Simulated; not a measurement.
# BGeH3+ (doublet): correlated methods under varied settings

What do other methods and options give for BGeH3+ (doublet) at this geometry, and how long do they take?

Method: the settings change from run to run; program: unnamed code, Gaussian basis.

23 further runs of the same task are left out: 1 for a mislabelled method, 2 for a known fault of the program, 8 that didn't finish, 12 set aside as unsound or not needed.

### Step 1. The geometry

The geometry is a PBE0/def2-TZVP stationary point (not a proven minimum) of the parent state, kept for this charge and spin. No spin-orbit coupling is included. 

5 atoms, charge 1, spin multiplicity 2.

Atoms are counted from 1 here; the program's logs count them from 0.

Bond lengths: Ge1–B2 2.042 Å, Ge1–H3 1.540 Å, Ge1–H4 1.541 Å, Ge1–H5 1.540 Å. Angles: B2–Ge1–H3 113.2°, B2–Ge1–H4 102.7°, B2–Ge1–H5 113.2°, H3–Ge1–H4 109.4°, H3–Ge1–H5 108.8°, H4–Ge1–H5 109.4°.

### Step 2. HF/STO-3G

File in.yaml:

```yaml
crystal:
  periodic: [false, false, false]
  atoms:
    - {symbol: Ge, position_ang: [-0.001461, 0.000000, 0.237148]}
    - {symbol: B, position_ang: [0.029551, 0.000003, -1.804248]}
    - {symbol: H, position_ang: [0.648910, 1.252233, 0.854533]}
    - {symbol: H, position_ang: [-1.509666, -0.000094, 0.552300]}
    - {symbol: H, position_ang: [0.649065, -1.252153, 0.854532]}
basis:
  gaussian: {orbitals: STO-3G, point_charges: [{charge: 1.00, position_ang: [5.484, 0.877, -0.289]}]}
total_charge: 1
magnetization: {spin_polarized: true, initial_magnetization: 1}
hamiltonian: {xc: hf}
scf: {lower_state_search: off}
output: {orbitals: {seedname: orbitals}}
```

The run is started by

```console
$ dft run in.yaml --threads 1 --pin off --events-out ev --progress --plain --max-ram 2393MiB
```

The log of the run:

```text
Functional definition: HF
  name "HF"
  cite "Fock, Z. Phys. 61, 126 (1930) doi:10.1007/BF01340294"
  parent pbe
  exchange = exact_x
  correlation = 0
these checks for a lower state are left out or cut short: stability, starts, cluster_reference, orbital_swaps, neighbouring_geometries, increment
283 factors; integrals over basis functions are off by at most 3.4e-5 eV
mean field evaluation 1: about -56527.9115 eV, gradient 1.0e1 eV
mean field evaluation 2: about -56527.9123 eV, gradient 1.0e1 eV
mean field evaluation 4: about -56529.5223 eV, gradient 1.6e0 eV
mean field evaluation 8: about -56529.5980 eV, gradient 3.4e-3 eV
mean field -56529.59795073 eV, -2077.4244075517 hartree, gradient 2.6e-6 eV, S^2 0.753777; 0 other end points of the search recorded, 0 dependent functions left out
reference -56529.59795073 eV, -2077.4244075517 hartree; 20, 19 occupied and 6, 7 virtual orbitals, 283 factors
Total energy: -56529.59795073 eV, -2077.4244075517 hartree
Checks for a lower state left out: stability, starts, cluster_reference, orbital_swaps, neighbouring_geometries, increment
```

Wall time 0.15 s (1 thread of Arm Neoverse V1, shared host).

From the report: ⟨S²⟩ of the determinant 0.754 (pure doublet: 0.75).

### Step 3. CISD/cc-pVDZ

File in.yaml:

```yaml
crystal:
  periodic: [false, false, false]
  atoms:
    - {symbol: Ge, position_ang: [-0.001461, 0.000000, 0.237148]}
    - {symbol: B, position_ang: [0.029551, 0.000003, -1.804248]}
    - {symbol: H, position_ang: [0.648910, 1.252233, 0.854533]}
    - {symbol: H, position_ang: [-1.509666, -0.000094, 0.552300]}
    - {symbol: H, position_ang: [0.649065, -1.252153, 0.854532]}
basis:
  gaussian: {orbitals: cc-pVDZ}
total_charge: 1
magnetization: {spin_polarized: false, initial_magnetization: 1}
correlation: {active_space: {ras: {orbitals: [4, 1, 36], electrons: 9, max_holes: 2, max_particles: 2}, fixed_orbitals: true}}
accuracy: high
```

The command is unchanged.

The log of the run:

```text
Functional definition: HF
  name "HF"
  cite "Fock, Z. Phys. 61, 126 (1930) doi:10.1007/BF01340294"
  parent pbe
  exchange = exact_x
  correlation = 0
1261 factors; integrals over basis functions are off by at most 4.5e-9 eV
mean field evaluation 1: about -57178.6806 eV, gradient 1.2e1 eV
mean field evaluation 2: about -57178.7048 eV, gradient 1.2e1 eV
mean field evaluation 4: about -57180.3153 eV, gradient 2.0e0 eV
mean field evaluation 8: about -57180.4176 eV, gradient 1.7e-1 eV
mean field evaluation 16: about -57180.4183 eV, gradient 2.5e-8 eV
mean field -57180.41829453 eV, -2101.3416140446 hartree, gradient 2.5e-8 eV, S^2 0.750000; 0 other end points of the search recorded, 0 dependent functions left out
reference -57180.41829453 eV, -2101.3416140446 hartree; 20, 19 occupied and 36, 37 virtual orbitals, 1261 factors
state -57184.67340514 eV, -2101.4979864750 hartree
Total energy: -57184.67340514 eV, -2101.4979864750 hartree
```

Wall time 2.9 s (1 thread of Arm Neoverse V1, shared host).

From the report: 28,013 determinants.

### Step 4. MP2 on UHF/6-31G*

in.yaml: that of step 3 with these lines changed.

```diff
@@ -9,6 +9,6 @@
 basis:
-  gaussian: {orbitals: cc-pVDZ}
+  gaussian: {orbitals: "6-31G*", fitting: {mean_field: def2-universal-jkfit}}
 total_charge: 1
-magnetization: {spin_polarized: false, initial_magnetization: 1}
-correlation: {active_space: {ras: {orbitals: [4, 1, 36], electrons: 9, max_holes: 2, max_particles: 2}, fixed_orbitals: true}}
+magnetization: {spin_polarized: true, initial_magnetization: 1}
+correlation: {method: mp2, electrons: valence}
 accuracy: high
```

Launched as before.

The log of the run:

```text
Functional definition: HF
  name "HF"
  cite "Fock, Z. Phys. 61, 126 (1930) doi:10.1007/BF01340294"
  parent pbe
  exchange = exact_x
  correlation = 0
395 factors; integrals over basis functions are off by at most 8.1e-2 eV
mean field evaluation 1: about -57171.5324 eV, gradient 1.1e1 eV
mean field evaluation 2: about -57173.0265 eV, gradient 5.2e0 eV
mean field evaluation 4: about -57173.3462 eV, gradient 1.1e0 eV
mean field evaluation 8: about -57173.3789 eV, gradient 2.4e-7 eV
mean field -57173.37889807 eV, -2101.0829209961 hartree, gradient 1.2e-8 eV, S^2 0.756648; 0 other end points of the search recorded, 0 dependent functions left out
10 core orbitals not correlated: weight in the atoms' cores, before any rotation towards them, 1.000 or more for the frozen orbitals, at most 0.000 for the correlated occupied ones
reference -57173.37889807 eV, -2101.0829209961 hartree; 10, 9 occupied and 36, 37 virtual orbitals, 395 factors
second order -7.70018147 eV of doubles, -0.00000000 eV of singles
Total energy: -57181.07907955 eV, -2101.3658974458 hartree
```

Run time: 0.57 s. Hardware: 1 thread of Arm Neoverse V1, shared host.

From the report: ⟨S²⟩ of the determinant 0.757 (pure doublet: 0.75).

### Step 5. NEVPT4(SD)(3,3)/6-31G

in.yaml: that of step 4 with these lines changed.

```diff
@@ -9,6 +9,5 @@
 basis:
-  gaussian: {orbitals: "6-31G*", fitting: {mean_field: def2-universal-jkfit}}
+  gaussian: {orbitals: 6-31G}
 total_charge: 1
-magnetization: {spin_polarized: true, initial_magnetization: 1}
-correlation: {method: mp2, electrons: valence}
-accuracy: high
+magnetization: {spin_polarized: false, initial_magnetization: 1}
+correlation: {method: fic_nevpt4_sd, electrons: outside_noble_gas, active_space: {window: {electrons: 3, orbitals: 3}}}
```

The command is unchanged.

The log of the run:

```text
Functional definition: HF
  name "HF"
  cite "Fock, Z. Phys. 61, 126 (1930) doi:10.1007/BF01340294"
  parent pbe
  exchange = exact_x
  correlation = 0
472 factors; integrals over basis functions are off by at most 4.3e-4 eV
mean field evaluation 1: about -57169.8064 eV, gradient 1.2e1 eV
mean field evaluation 2: about -57169.8404 eV, gradient 1.2e1 eV
mean field evaluation 4: about -57171.3862 eV, gradient 2.2e0 eV
mean field evaluation 8: about -57171.4734 eV, gradient 2.0e-1 eV
mean field evaluation 16: about -57171.4741 eV, gradient 3.0e-6 eV
mean field -57171.47410761 eV, -2101.0129212375 hartree, gradient 3.0e-6 eV, S^2 0.750000; 0 other end points of the search recorded, 0 dependent functions left out
reference -57171.47410761 eV, -2101.0129212375 hartree; 20, 19 occupied and 24, 25 virtual orbitals, 472 factors
state -57171.92311315 eV, -2101.0294218871 hartree
state -57171.92311315 eV, -2101.0294218871 hartree; corrected -57174.37479514 eV, -2101.1195195382 hartree
state -57171.91646056 eV, -2101.0291774086 hartree
state -57171.91646056 eV, -2101.0291774086 hartree; corrected -57174.37199693 eV, -2101.1194167061 hartree
state -57171.92311315 eV, -2101.0294218871 hartree; corrected -57174.37479514 eV, -2101.1195195382 hartree
the orbitals are reached from a further start. From the first start the search ends at -57171.91645625 eV, -2101.0291772505 hartree
Total energy: -57174.37479514 eV, -2101.1195195382 hartree
```

Wall time 2.1 s (1 thread of Arm Neoverse V1, shared host).

From the report: 9 determinants; active occupations 1.97, 1.00, 0.03.

### Step 6. HF/def2-mTZVP

in.yaml: that of step 5 with these lines changed.

```diff
@@ -9,5 +9,6 @@
 basis:
-  gaussian: {orbitals: 6-31G}
+  gaussian: {orbitals: def2-mTZVP}
 total_charge: 1
-magnetization: {spin_polarized: false, initial_magnetization: 1}
-correlation: {method: fic_nevpt4_sd, electrons: outside_noble_gas, active_space: {window: {electrons: 3, orbitals: 3}}}
+magnetization: {spin_polarized: true, initial_magnetization: 1}
+hamiltonian: {xc: hf}
+output: {forces: true, orbitals: {seedname: orbitals}}
```

The command is unchanged.

The log of the run:

```text
Functional definition: HF
  name "HF"
  cite "Fock, Z. Phys. 61, 126 (1930) doi:10.1007/BF01340294"
  parent pbe
  exchange = exact_x
  correlation = 0
622 factors; integrals over basis functions are off by at most 6.3e-4 eV
mean field evaluation 1: about -57179.4163 eV, gradient 1.1e1 eV
mean field evaluation 2: about -57179.4160 eV, gradient 1.1e1 eV
mean field evaluation 4: about -57181.0842 eV, gradient 2.9e0 eV
mean field evaluation 8: about -57181.2077 eV, gradient 1.7e-1 eV
mean field -57181.20865900 eV, -2101.3706594030 hartree, gradient 1.9e-5 eV, S^2 0.756664; 0 other end points of the search recorded, 0 dependent functions left out
the calculation of the forces begins
reference -57181.20865900 eV, -2101.3706594030 hartree; 20, 19 occupied and 44, 45 virtual orbitals, 622 factors
Total energy: -57181.20865900 eV, -2101.3706594030 hartree
Atom 0 at    -0.001461     0.000000     0.237148 Å, force    -0.301778    -0.000020     3.390623 eV/Å
Atom 1 at     0.029551     0.000003    -1.804248 Å, force     0.158424     0.000011    -1.521937 eV/Å
Atom 2 at     0.648910     1.252233     0.854533 Å, force    -0.010148    -0.082945    -0.707739 eV/Å
Atom 3 at    -1.509666    -0.000094     0.552300 Å, force     0.163660     0.000010    -0.453208 eV/Å
Atom 4 at     0.649065    -1.252153     0.854532 Å, force    -0.010158     0.082945    -0.707739 eV/Å
Dipole moment:     0.053846     0.000004    -1.030244 e Å
```

Wall time 1.1 s (1 thread of Arm Neoverse V1, shared host).

From the report: ⟨S²⟩ of the determinant 0.757 (pure doublet: 0.75).

### Step 7. All runs side by side

Where basis and cores are those of an earlier UCCSDT(Q)/cc-pVDZ run (-57185.1590 eV), and the state is the same kind, the miss against it is given.

```csv
level,correlated,functions,energy (eV),from UCCSDT(Q) (meV),time
HF/STO-3G (beside a point charge),,26,-56529.5980,,0.15 s
CISD/cc-pVDZ,outside noble gas,56,-57184.6734,485.6,2.9 s
MP2 on UHF/6-31G*,valence,56,-57181.0791,,0.57 s
"NEVPT4(SD)(3,3)/6-31G",outside noble gas,44,-57174.3748,,2.1 s
HF/def2-mTZVP,,64,-57181.2087,,1.1 s
```

### Step 8. Outcome

```
quantity                                      value
    runs                                          5
quickest  HF/STO-3G (beside a point charge), 0.15 s
 slowest                        CISD/cc-pVDZ, 2.9 s
```

What this shows: Total energies in different bases, with other cores or another treatment of relativity can't be set against each other. CISD/cc-pVDZ took 19 times as long as HF/STO-3G (beside a point charge); the jobs differ in more than the method.
